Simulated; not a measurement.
Runs of the program on TaO3. Symmetry: Pm-3m, No. 221, cubic system. Conventional cell: a = 3.960 Å, b = 3.960 Å, c = 3.960 Å, α = 90.00°, β = 90.00°, γ = 90.00°. Ta (site symmetry m-3m) is surrounded by 6 O at 1.98 Å. O (site symmetry 4/mmm) has 2 Ta at 1.98 Å as nearest neighbours. The cell comes from a database or a generator and needn't be the stable form of this composition.

| task | level | k mesh | cutoff (eV) | points for each segment of the path | gap on the mesh (eV) | pressure (GPa) | V0 of scaled cells (Å³/atom) | B0 (GPa) |
| --- | --- | --- | --- | --- | --- | --- | --- | --- |
| equation of state | r2SCAN | 7 × 7 × 7 | 500 | - | - | - | 15.10 | 205 |
| equation of state | LDA | 7 × 7 × 7 | 420 | - | - | - | 14.78 | 210 |
| band structure | r2SCAN | 7 × 7 × 7 | 500 | 14 | none | (a) | - | - |
| band structure | LDA | 7 × 7 × 7 | 420 | 14 | none | (b) | - | - |
| phonons | PBEsol | 6 × 6 × 6 | 420 | - | none | - | - | - |

Alike in all rows: potentials or basis built-in PAW; no spin polarisation; cell as given; smearing fermi-dirac 0.05 eV.

Estimate the missing entries.

(a) -5.4; (b) -9.3.

Caveats: an odd number of electrons without spin polarisation forces a metal (some runs); a magnetic or distorted state may lie lower (some runs); the PAW data sets come from PBE, with cores solved anew for the run's functional, which leaves a small shift of forces and pressure (some runs); spin-orbit coupling is left out, which moves the levels of the heavy elements (some runs); the PAW data sets were made with another functional, which shifts forces and pressure a little (some runs).

A k mesh can miss the band edges, and the runs leave out spin-orbit coupling on Ta.

A gap of «none» marks a metal or a gap under the smearing width.

Wall times: LDA band structure (4 atoms), 3 s; r2SCAN band structure (4 atoms), 4.4 s; LDA equation of state (4 atoms), 7.2 s; PBEsol phonon run, 12 s; r2SCAN equation of state (4 atoms), 16 s. They ran on 2 threads of AMD EPYC 7R13 (Zen 3). This isn't a like-for-like benchmark. The hosts were shared, so the times are rough. The program was a development build.
